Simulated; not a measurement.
# TiAl: a strain scan, part 2 of 2

This session takes TiAl and sets out to see how energy and stress answer to the strain pattern (0, 1, 0, 0, 0, 0).

DFT r2SCAN, scalar-relativistic, plane waves, PAW. Earlier steps stand in the parts before.

## 9. Point ε = -0.1125

input.yaml

```yaml
crystal:
  lattice:
    - [2.8672622327, 0.0, 0.0]
    - [-1.4336311163, 2.2037707154, 0.0]
    - [0.0, 0.0, 4.678083]
  atoms:
    - { symbol: Ti, position: [0.0, 0.0, 0.0] }
    - { symbol: Al, position: [0.3333333333, 0.6666666667, 0.5] }
basis:
  ecutwfc: 500
kpoints:
  mp_grid: { grid: [18, 18, 10] }
hamiltonian:
  xc: r2scan
scf:
  occupations: { method: gaussian, width: 0.15 }
output:
  forces: true
  stress: true
  eigenvalues: true
```

Run with:

```bash
dft run input.yaml --threads 1 --pin off --max-ram 2560MiB --backend cpu --events-out ev --progress --plain --runs-dir out
```

Standard output, cut to the lines that bear on the results:

```text
Warning: RAYON_NUM_THREADS=1 ignored (pool sized by the plan → 1); use --threads N
[...]
Pseudopotentials: kind: paw
Pseudopotential: Ti, paw, valence charge 12, recommended cutoff 500 eV (meta_gga), Ti.paw
Pseudopotential: Al, paw, valence charge 3, recommended cutoff 500 eV (meta_gga), Al.paw
Functional definition: r2SCAN
[...]
Crystal: 2 atoms, lattice volume = 29.560 Å³
Basis set: ecut = 500 eV, 745 PW (Γ), exchange–correlation on 96×80×144 points (64 copies of the dense FFT grid, shifted against one another)
Bands: 12, of which v1, the nominal top of the filled ones, is band 8 counted from 1 (7 counted from 0)
Symmetry: 4 space group operations
Space group: Amm2 (ITA 38), of the structure as read, at distance tolerance 3.1e-5 Å
k-points: 546 of 3240 (time reversal used)
[...]
SCF iter   1: F=—  HF=-3045.053926 eV  |F-HF|=—  |Δ(HF+E_count)|=         —  Δρ=1.69e-2  dr2=1.27e-1  dr2_τ=2.14e-2  ethr=1.77e-3  ⟨swp⟩=5.0  Hψ=33126  notcnv=0
[...]
SCF iter   7: F=-3045.086350 eV  HF=-3045.086350 eV  |F-HF|=2.61e-9  |Δ(HF+E_count)|=   2.52e-7  Δρ=7.38e-6  dr2=6.94e-9  dr2_τ=2.58e-10  ethr=6.67e-10  ⟨swp⟩=5.4  Hψ=27552  notcnv=0
[...]
SCF converged after 7 iterations
Free energy (F): -3045.086350 eV
[...]
E sigma→0 (E₀):  -3045.078617 eV
Entropy (-TS):   -0.015465 eV (-7.733 meV/atom)
Fermi energy:    12.209805 eV
[...]
--- Forces (eV/Å), atoms counted from 1 ---
  atom   1  Ti    -0.00000000    -0.48619308     0.00000000
  atom   2  Al     0.00000000     0.48622747     0.00000000
[...]
--- Stress (GPa, compression-positive) ---
       13.088574       0.000000       0.000000
        0.000000      25.317051       0.000000
        0.000000       0.000000       5.126800
  P = ⅓ Tr σ = 14.5108 GPa (145.108 kbar)
--- Band table (eV; the first three rows and the last of 546) ---
  k-point 0: bands = ["-46.4840", "-21.7655", "-21.1442", "-21.0338", "1.8745", "9.3263", "9.4038", "12.8007", "14.7042", "15.6566", "15.9569", "16.1218"]
[...]
```

It took 16 s on 1 thread of Intel Xeon 6975P-C (Granite Rapids), shared host; peak memory 0.7 GiB.

## 10. Point ε = 0.0750

input.yaml: that of step 9 with these lines changed.

```diff
@@ -3,3 +3,3 @@
     - [2.8672622327, 0.0, 0.0]
-    - [-1.4336311163, 2.2037707154, 0.0]
+    - [-1.4336311163, 2.6693560778, 0.0]
     - [0.0, 0.0, 4.678083]
@@ -20 +20,5 @@
   eigenvalues: true
+  write_density: true
+  write_potential: true
+  elf: true
+  volumetric_format: npy
```

Run with:

```bash
dft run input.yaml --threads 1 --pin off --max-ram 2560MiB --backend cpu --events-out ev --progress --plain --runs-dir out
```

Standard output, cut to the lines that bear on the results:

```text
[...]
SCF converged after 7 iterations
Free energy (F): -3045.239687 eV
[...]
E sigma→0 (E₀):  -3045.225776 eV
Entropy (-TS):   -0.027823 eV (-13.911 meV/atom)
Fermi energy:    9.538513 eV
[...]
--- Forces (eV/Å), atoms counted from 1 ---
  atom   1  Ti     0.00000000     0.17431099     0.00000000
  atom   2  Al    -0.00000000    -0.17433725     0.00000000
[...]
--- Stress (GPa, compression-positive) ---
       -4.492888      -0.000000       0.000000
       -0.000000     -11.776412       0.000000
        0.000000       0.000000      -6.430448
  P = ⅓ Tr σ = -7.5666 GPa (-75.666 kbar)
--- Band table (eV; the first three rows and the last of 546) ---
  k-point 0: bands = ["-49.5662", "-24.8111", "-24.5199", "-24.4341", "0.4573", "7.3124", "7.7498", "10.3839", "11.2470", "12.0926", "12.3277", "13.7466"]
[...]
```

It took 24 s on 1 thread of Intel Xeon 6975P-C (Granite Rapids), shared host; peak memory 0.76 GiB.

The maps below are laid out on this run's own conventional cell (a, b, c = 4.678, 2.867, 5.339 Å).

Density in a lattice plane of the grid's cell (edges 4.68 and 5.34 Å, at 0.000 of the third edge), which holds Ti and Al.

Values in e/Å³, 12 rows by 10 columns:
```
 6.41  2.86  0.32  0.17  0.19  0.20  0.19  0.17  0.32  2.86
 0.75  0.36  0.17  0.16  0.18  0.19  0.18  0.16  0.17  0.36
 0.18  0.16  0.14  0.14  0.15  0.16  0.15  0.14  0.14  0.16
 0.17  0.16  0.14  0.13  0.13  0.14  0.13  0.13  0.14  0.16
 0.19  0.17  0.14  0.14  0.15  0.15  0.15  0.14  0.14  0.17
 0.20  0.19  0.17  0.19  0.19  0.17  0.19  0.19  0.17  0.19
 0.21  0.20  0.21  0.24  0.15  0.08  0.15  0.24  0.21  0.20
 0.20  0.20  0.23  0.25  0.10  0.06  0.10  0.25  0.23  0.20
 0.20  0.20  0.21  0.23  0.14  0.08  0.14  0.23  0.21  0.20
 0.76  0.38  0.19  0.19  0.19  0.18  0.19  0.19  0.19  0.38
 6.39  2.87  0.31  0.16  0.18  0.18  0.18  0.16  0.31  2.87
10.15  6.07  0.56  0.17  0.17  0.18  0.17  0.17  0.56  6.07
```
Columns run along the first of these edges and rows up along the second, over one cell in 10 and 12 even steps from the bottom left corner. Atoms in the plane (fractional): Ti at (0.00, 0.00), Al at (0.50, 0.33).

ELF in the same plane.

Values, 12 rows by 10 columns:
```
0.54 0.57 0.13 0.36 0.62 0.68 0.62 0.36 0.13 0.57
0.31 0.14 0.15 0.45 0.58 0.60 0.58 0.45 0.15 0.14
0.29 0.32 0.42 0.48 0.47 0.45 0.47 0.48 0.42 0.32
0.57 0.54 0.49 0.44 0.38 0.35 0.38 0.44 0.49 0.54
0.38 0.40 0.45 0.47 0.43 0.40 0.43 0.47 0.45 0.40
0.27 0.34 0.53 0.63 0.53 0.37 0.53 0.63 0.53 0.34
0.43 0.52 0.72 0.76 0.23 0.05 0.23 0.76 0.72 0.52
0.62 0.68 0.81 0.80 0.08 0.20 0.08 0.80 0.81 0.68
0.36 0.46 0.71 0.76 0.21 0.01 0.21 0.76 0.71 0.46
0.31 0.15 0.22 0.56 0.58 0.50 0.58 0.56 0.22 0.15
0.53 0.58 0.12 0.34 0.59 0.64 0.59 0.34 0.12 0.58
0.00 0.59 0.26 0.30 0.60 0.66 0.60 0.30 0.26 0.59
```
Columns run along the first of these edges and rows up along the second, over one cell in 10 and 12 even steps from the bottom left corner. Atoms in the plane (fractional): Ti at (0.00, 0.00), Al at (0.50, 0.33).

Both are smooth fields of the valence electrons: close to the nuclei they are not physical.

Outside the cores ELF peaks at 0.85 beside Al, off the lines to its neighbours, 1.2 Å from Al; 0.58 between the atoms, 1.7 Å from Ti.

## 11. ε = -0.0375

input.yaml: that of step 10 with these lines changed.

```diff
@@ -3,3 +3,3 @@
     - [2.8672622327, 0.0, 0.0]
-    - [-1.4336311163, 2.6693560778, 0.0]
+    - [-1.4336311163, 2.3900048603, 0.0]
     - [0.0, 0.0, 4.678083]
@@ -20,5 +20 @@
   eigenvalues: true
-  write_density: true
-  write_potential: true
-  elf: true
-  volumetric_format: npy
```

Run with:

```bash
dft run input.yaml --threads 1 --pin off --max-ram 2560MiB --backend cpu --events-out ev --progress --plain --runs-dir out
```

Standard output, cut to the lines that bear on the results:

```text
Warning: RAYON_NUM_THREADS=1 ignored (pool sized by the plan → 1); use --threads N
[...]
Pseudopotentials: kind: paw
Pseudopotential: Ti, paw, valence charge 12, recommended cutoff 500 eV (meta_gga), Ti.paw
Pseudopotential: Al, paw, valence charge 3, recommended cutoff 500 eV (meta_gga), Al.paw
Functional definition: r2SCAN
[...]
Crystal: 2 atoms, lattice volume = 32.058 Å³
Basis set: ecut = 500 eV, 793 PW (Γ), exchange–correlation on 96×96×144 points (64 copies of the dense FFT grid, shifted against one another)
Bands: 12, of which v1, the nominal top of the filled ones, is band 8 counted from 1 (7 counted from 0)
Symmetry: 4 space group operations
Space group: Amm2 (ITA 38), of the structure as read, at distance tolerance 3.2e-5 Å
k-points: 546 of 3240 (time reversal used)
[...]
SCF iter   1: F=—  HF=-3045.302847 eV  |F-HF|=—  |Δ(HF+E_count)|=         —  Δρ=1.74e-2  dr2=1.47e-1  dr2_τ=1.57e-2  ethr=1.77e-3  ⟨swp⟩=5.0  Hψ=33092  notcnv=0
[...]
SCF iter   7: F=-3045.317407 eV  HF=-3045.317407 eV  |F-HF|=2.42e-9  |Δ(HF+E_count)|=   1.03e-7  Δρ=4.57e-6  dr2=3.26e-9  dr2_τ=4.20e-10  ethr=4.70e-10  ⟨swp⟩=2.0  Hψ=23557  notcnv=0
[...]
SCF converged after 7 iterations
Free energy (F): -3045.317407 eV
[...]
E sigma→0 (E₀):  -3045.305567 eV
Entropy (-TS):   -0.023680 eV (-11.840 meV/atom)
Fermi energy:    10.957513 eV
[...]
--- Forces (eV/Å), atoms counted from 1 ---
  atom   1  Ti    -0.00000000    -0.14677413    -0.00000000
  atom   2  Al     0.00000000     0.14679717     0.00000000
[...]
--- Stress (GPa, compression-positive) ---
        2.944122       0.000000       0.000000
        0.000000       6.379774       0.000000
        0.000000       0.000000       0.178956
  P = ⅓ Tr σ = 3.1676 GPa (31.676 kbar)
--- Band table (eV; the first three rows and the last of 546) ---
  k-point 0: bands = ["-47.8349", "-23.1052", "-22.6293", "-22.5930", "1.2428", "8.3838", "8.6600", "12.1659", "12.7097", "14.1499", "14.2590", "15.1176"]
[...]
```

It took 19 s on 1 thread of Intel Xeon 6975P-C (Granite Rapids), shared host; peak memory 0.75 GiB.

## 12. At ε = 0.1312

input.yaml: that of step 11 with these lines changed.

```diff
@@ -3,3 +3,3 @@
     - [2.8672622327, 0.0, 0.0]
-    - [-1.4336311163, 2.3900048603, 0.0]
+    - [-1.4336311163, 2.8089075304, 0.0]
     - [0.0, 0.0, 4.678083]
```

Run with:

```bash
dft run input.yaml --threads 1 --pin off --max-ram 2560MiB --backend cpu --events-out ev --progress --plain --runs-dir out
```

Standard output, cut to the lines that bear on the results:

```text
[...]
SCF converged after 7 iterations
Free energy (F): -3045.068797 eV
[...]
E sigma→0 (E₀):  -3045.053842 eV
Entropy (-TS):   -0.029910 eV (-14.955 meV/atom)
Fermi energy:    8.975150 eV
[...]
--- Forces (eV/Å), atoms counted from 1 ---
  atom   1  Ti     0.00000000     0.21694958     0.00000000
  atom   2  Al    -0.00000000    -0.21697742     0.00000000
[...]
--- Stress (GPa, compression-positive) ---
       -6.478551      -0.000000       0.000000
       -0.000000     -16.971309       0.000000
        0.000000       0.000000      -8.874950
  P = ⅓ Tr σ = -10.7749 GPa (-107.749 kbar)
--- Band table (eV; the first three rows and the last of 546) ---
  k-point 0: bands = ["-50.2834", "-25.5196", "-25.3126", "-25.1517", "0.1239", "6.8788", "7.3657", "9.4603", "10.8131", "11.1805", "11.5994", "13.1290"]
[...]
```

It took 22 s on 1 thread of Intel Xeon 6975P-C (Granite Rapids), shared host; peak memory 0.79 GiB.

## 13. Results of the scan

Collected from the runs (energy zero: the undisturbed cell):

```csv
ε,ΔE (meV/atom),stress on the pattern (GPa),pressure (GPa)
-0.1500,251.9,-39.29,22.3
-0.1125,126.8,-25.32,14.5
-0.0750,50.8,-14.24,8.2
-0.0375,11.3,-6.38,3.2
0.0000,0.0,0.49,-1.1
0.0375,14.0,6.57,-4.6
0.0750,50.2,11.78,-7.6
0.1125,103.9,15.58,-9.8
0.1312,135.6,16.97,-10.8
0.1500,169.9,18.07,-11.6
```

## 14. What came out

The summary covers parts 1 to 2.

| quantity | value |
| --- | --- |
| slope of the stress at ε = 0, over ±0.0375 | 173 GPa |

In words: From the stress slope, C22 is about 173 GPa with the ions clamped; letting the atoms relax could not make it stiffer. The step is wide, so higher orders mix in. The reference stands under -1.1 GPa, so this is no zero-stress constant. No sampled point lies below the undisturbed cell. Compression costs more than tension: 251.9 against 169.9 meV/atom at the ends.
